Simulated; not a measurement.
# CaCd: stress in a strained cell

Aim: deform CaCd (xy engineering shear strain of -1 %) and compute stress, forces and field gradients with LAPW, PAW and all-electron datasets made for the crystal.

Method: DFT PBEsol, scalar-relativistic.

1 further run of the same task is left out (it didn't finish).

**1. The starting structure**

The structure is cubic, space group Pm-3m (No. 221). Conventional cell: a = 3.809 Å, b = 3.809 Å, c = 3.809 Å, α = 90.00°, β = 90.00°, γ = 90.00°. Ca (site symmetry m-3m) has 8 Cd at 3.30 Å as nearest neighbours. Cd (site symmetry m-3m) has 8 Ca at 3.30 Å as nearest neighbours.

As a file:

```
Ca Cd
1.0
     3.80926    0.00000    0.00000
     0.00000    3.80926    0.00000
     0.00000    0.00000    3.80926
Ca Cd
1 1
Direct
  0.00000 0.00000 0.00000
  0.50000 0.50000 0.50000
```

Atoms are numbered in the order of the input: Ca1, Cd2.

**2. After the deformation**

Space group Pm-3m before, Cmmm after.

**3. Full-potential LAPW**

input.yaml

```yaml
crystal:
  lattice:
    - [3.80926031, -0.0190463016, 0.0]
    - [-0.0190463016, 3.80926031, 0.0]
    - [0.0, 0.0, 3.80926031]
  atoms:
    - { symbol: Ca, position: [0.0, 0.0, 0.0] }
    - { symbol: Cd, position: [0.5, 0.5, 0.5] }
kpoints:
  mp_grid: { grid: [10, 10, 10] }
scf:
  occupations: { method: fermi_dirac, width: 0.05 }
hamiltonian:
  xc: pbesol
  pseudopotentials: { kind: all_electron, lapw: { basis_error: 0.0005 } }
output:
  forces: true
  stress: true
  eigenvalues: true
```

Launch:

```sh
> dft run input.yaml --threads 1 --pin off --max-ram 2048MiB --backend cpu --events-out ev --progress --plain --runs-dir out
```

Output (excerpt; [...] marks lines left out):

```text
LAPW: plane waves up to 6.571 Å⁻¹, error target 5.0e-4 eV per atom; small_component_spin mean_spin; Ca in spheres of 1.543 Å, 10 of its electrons in bands, Dirac shells []; Cd in spheres of 1.744 Å, 20 of its electrons in bands, Dirac shells []
[...]
Pseudopotentials: kind: all_electron
Pseudopotential: Ca, LAPW, valence charge 10, Koelling and Harmon's equation, gaussian nucleus
Pseudopotential: Cd, LAPW, valence charge 20, Koelling and Harmon's equation, gaussian nucleus
Functional definition: PBEsol
[...]
Crystal: 2 atoms, lattice volume = 55.273 Å³
Basis set: ecut = 164.48421038182184 eV, 251 PW (Γ), exchange–correlation at level 2
Bands: 19, of which v1, the nominal top of the filled ones, is band 15 counted from 1 (14 counted from 0)
Symmetry: 8 space group operations
Space group: Cmmm (ITA 65), of the structure as read, at distance tolerance 3.8e-5 Å
k-points: 186 of 1000
[...]
SCF iter   1: F=—  HF=-170657.357421 eV  |F-HF|=—  |Δ(HF+E_count)|=         —  Δρ=8.07e-3  dr2=5.17e-2  ethr=1.72e-4  ⟨swp⟩=3.0  Hψ=24819  notcnv=0
[...]
SCF iter  10: F=-170657.140451 eV  HF=-170657.140451 eV  |F-HF|=6.98e-10  |Δ(HF+E_count)|=   5.34e-8  Δρ=1.44e-6  dr2=2.26e-9  ethr=2.11e-10  ⟨swp⟩=2.4  Hψ=10753  notcnv=0
[...]
SCF converged after 10 iterations
Free energy (F): -170657.140451 eV
[...]
E sigma→0 (E₀):  -170657.135173 eV
Entropy (-TS):   -0.010557 eV (-5.278 meV/atom)
Fermi energy:    9.924563 eV
[...]
--- Forces (eV/Å), atoms counted from 1 ---
  atom   1  Ca     0.00000000     0.00000000     0.00000000
  atom   2  Cd     0.00000000     0.00000000     0.00000000
[...]
--- Stress (GPa, compression-positive) ---
       -1.035227       0.314860       0.000000
        0.314860      -1.035227       0.000000
        0.000000       0.000000      -1.029913
  P = ⅓ Tr σ = -1.0335 GPa (-10.335 kbar)
--- Band table (eV; the first three rows and the last of 186) ---
  k-point 0: bands = ["-92.5094", "-53.5819", "-53.5800", "-53.5781", "-31.1313", "-12.1815", "-12.1808", "-12.1801", "1.3667", "1.3668", "1.5947", "1.5997", "1.6047", "3.7420", "11.5352", "11.5356", "14.2915", "14.3020", "14.3037"]
[...]
```

It took 26 s on 1 thread of Arm Neoverse V2, shared host; peak memory 0.55 GiB.

This run gives: pressure -1.03 GPa; no gap.

**4. PAW with frozen cores**

Changes to input.yaml since step 3:

```diff
@@ -14,3 +14,3 @@
   xc: pbesol
-  pseudopotentials: { kind: all_electron, lapw: { basis_error: 0.0005 } }
+  pseudopotentials: { kind: paw }
 output:
@@ -19 +19,2 @@
   eigenvalues: true
+  efg: { contact_densities: true }
```

Launch:

```sh
> dft run input.yaml --threads 1 --pin off --max-ram 2048MiB --backend cpu --events-out ev --progress --plain --runs-dir out
```

Output (excerpt; [...] marks lines left out):

```text
Cd: output.efg is read without spin–orbit coupling, which moves field gradients at and beside such atoms by some per cent and up to a factor of two; PAW files take it under magnetization.noncollinear and magnetization.spin_orbit
[...]
Pseudopotentials: kind: paw
Pseudopotential: Ca, paw, valence charge 10, recommended cutoff 420 eV (normal)
Pseudopotential: Cd, paw, valence charge 20, recommended cutoff 420 eV (normal)
[... 1 set-up line as earlier in the session ...]
[...]
Crystal: 2 atoms, lattice volume = 55.273 Å³
Basis set: ecut = 420 eV, 1045 PW (Γ), exchange–correlation on 54×54×54 points (8 copies of the dense FFT grid, shifted against one another)
Bands: 19, of which v1, the nominal top of the filled ones, is band 15 counted from 1 (14 counted from 0)
[... 2 set-up lines as earlier in the session ...]
k-points: 186 of 1000
[...]
  atom   1  Ca     0.00000000     0.00000000     0.00000000
  atom   2  Cd     0.00000000    -0.00000000     0.00000000
[...]
--- Stress (GPa, compression-positive) ---
       -1.029818       0.314952       0.000000
        0.314952      -1.029818      -0.000000
        0.000000      -0.000000      -1.024481
  P = ⅓ Tr σ = -1.0280 GPa (-10.280 kbar)
--- PAW observables at the nuclei: V_zz in 10²¹ V/m², potentials from the cell's mean, atoms counted from 1 ---
  atom   1  Ca V_zz =    +0.063846   η = 0.9449   by run symmetry: allowed
            electrostatic potential = -2214.967889 V   contact ρ = 41142.022572 e/Å³
  atom   2  Cd V_zz =    +0.066017   η = 0.7664   by run symmetry: allowed
            electrostatic potential = -7704.863990 V   contact ρ = 1034450.076277 e/Å³
--- Band table (eV; the first three rows and the last of 186) ---
  k-point 0: bands = ["-93.1782", "-54.2495", "-54.2474", "-54.2454", "-31.7941", "-12.8477", "-12.8470", "-12.8462", "0.7034", "0.7035", "0.9313", "0.9363", "0.9415", "3.0781", "10.8713", "10.8717", "13.6283", "13.6388", "13.6396"]
[...]
```

It took 8.4 s on 1 thread of Arm Neoverse V2, shared host; peak memory 0.45 GiB.

In short: pressure -1.03 GPa; no gap; Vzz Ca1 0.06 (η = 0.94), Cd2 0.07 (η = 0.77) (10²¹ V/m²).

**5. All-electron PAW on datasets made for the crystal**

Changes to input.yaml since step 4:

```diff
@@ -14,3 +14,3 @@
   xc: pbesol
-  pseudopotentials: { kind: paw }
+  pseudopotentials: { kind: all_electron, datasets: crystal }
 output:
```

Launch:

```sh
> dft run input.yaml --threads 1 --pin off --max-ram 2048MiB --backend cpu --events-out ev --progress --plain --runs-dir out
```

Output (excerpt; [...] marks lines left out):

```text
[...]
Cd: output.efg is read without spin–orbit coupling, which moves field gradients at and beside such atoms by some per cent and up to a factor of two; PAW files take it under magnetization.noncollinear and magnetization.spin_orbit
[...]
[... 1 set-up line as earlier in the session ...]
Pseudopotential: Ca, paw, valence charge 10, recommended cutoff 240 eV (normal), Koelling and Harmon's equation, gaussian nucleus
Pseudopotential: Cd, paw, valence charge 12, recommended cutoff 240 eV (normal), Koelling and Harmon's equation, gaussian nucleus
[... 1 set-up line as earlier in the session ...]
[...]
Crystal: 2 atoms, lattice volume = 55.273 Å³
Basis set: ecut = 240 eV, 461 PW (Γ), exchange–correlation on 40×40×40 points (8 copies of the dense FFT grid, shifted against one another)
Bands: 15, of which v1, the nominal top of the filled ones, is band 11 counted from 1 (10 counted from 0)
[... 1 set-up line as earlier in the session ...]
[...]
--- Forces (eV/Å), atoms counted from 1 ---
  atom   1  Ca    -0.00000000     0.00000000     0.00000000
  atom   2  Cd    -0.00000000     0.00000000     0.00000000
[...]
--- Stress (GPa, compression-positive) ---
       -1.036071       0.314957       0.000000
        0.314957      -1.036071       0.000000
        0.000000       0.000000      -1.030761
  P = ⅓ Tr σ = -1.0343 GPa (-10.343 kbar)
--- PAW observables at the nuclei: V_zz in 10²¹ V/m², potentials from the cell's mean, atoms counted from 1 ---
  atom   1  Ca V_zz =    +0.063670   η = 0.9472   by run symmetry: allowed
            electrostatic potential = -2213.616017 V   contact ρ = 41186.009611 e/Å³
  atom   2  Cd V_zz =    +0.062979   η = 0.7504   by run symmetry: allowed
            electrostatic potential = -7702.960904 V   contact ρ = 1034420.145174 e/Å³
--- Band table (eV; the first three rows and the last of 186) ---
  k-point 0: bands = ["-31.1310", "-12.1812", "-12.1805", "-12.1798", "1.3666", "1.3667", "1.5948", "1.5998", "1.6048", "3.7420", "11.5353", "11.5357", "14.2915", "14.3020"]
[...]
```

Run time: 18 s. Hardware: 1 thread of Arm Neoverse V2, shared host; peak memory 0.65 GiB.

In short: pressure -1.03 GPa; Vzz Ca1 0.06 (η = 0.95), Cd2 0.06 (η = 0.75) (10²¹ V/m²).

**6. Side by side**

Stress (GPa, compression positive):

```
          method     xx     yy     zz    yz    xz    xy
            LAPW  -1.04  -1.04  -1.03  0.00  0.00  0.31
             PAW  -1.03  -1.03  -1.02  0.00  0.00  0.31
crystal datasets  -1.04  -1.04  -1.03  0.00  0.00  0.31
```

```
          method  pressure (GPa)  Vzz Ca1 (10²¹ V/m²)  Vzz Cd2 (10²¹ V/m²)  SCF cycles, all passes   time
            LAPW           -1.03                    –                    –                      10   26 s
             PAW           -1.03                 0.06                 0.07                       6  8.4 s
crystal datasets           -1.03                 0.06                 0.06                       8   18 s
```

**7. Results**

```
                                 quantity                                              value
                                 pressure  LAPW -1.03, PAW -1.03, crystal datasets -1.03 GPa
largest shear or deviatoric stress (LAPW)                                           0.31 GPa
```

The largest part of the stress beyond the pressure is 0.31 GPa in size, in the xy component; the atoms are carried along and not relaxed. No run of the undeformed cell stands beside it, so the pressure holds what the given cell had before the change. PAW: stress within 0.01 GPa of LAPW. Crystal datasets: stress within 0.01 GPa of LAPW.
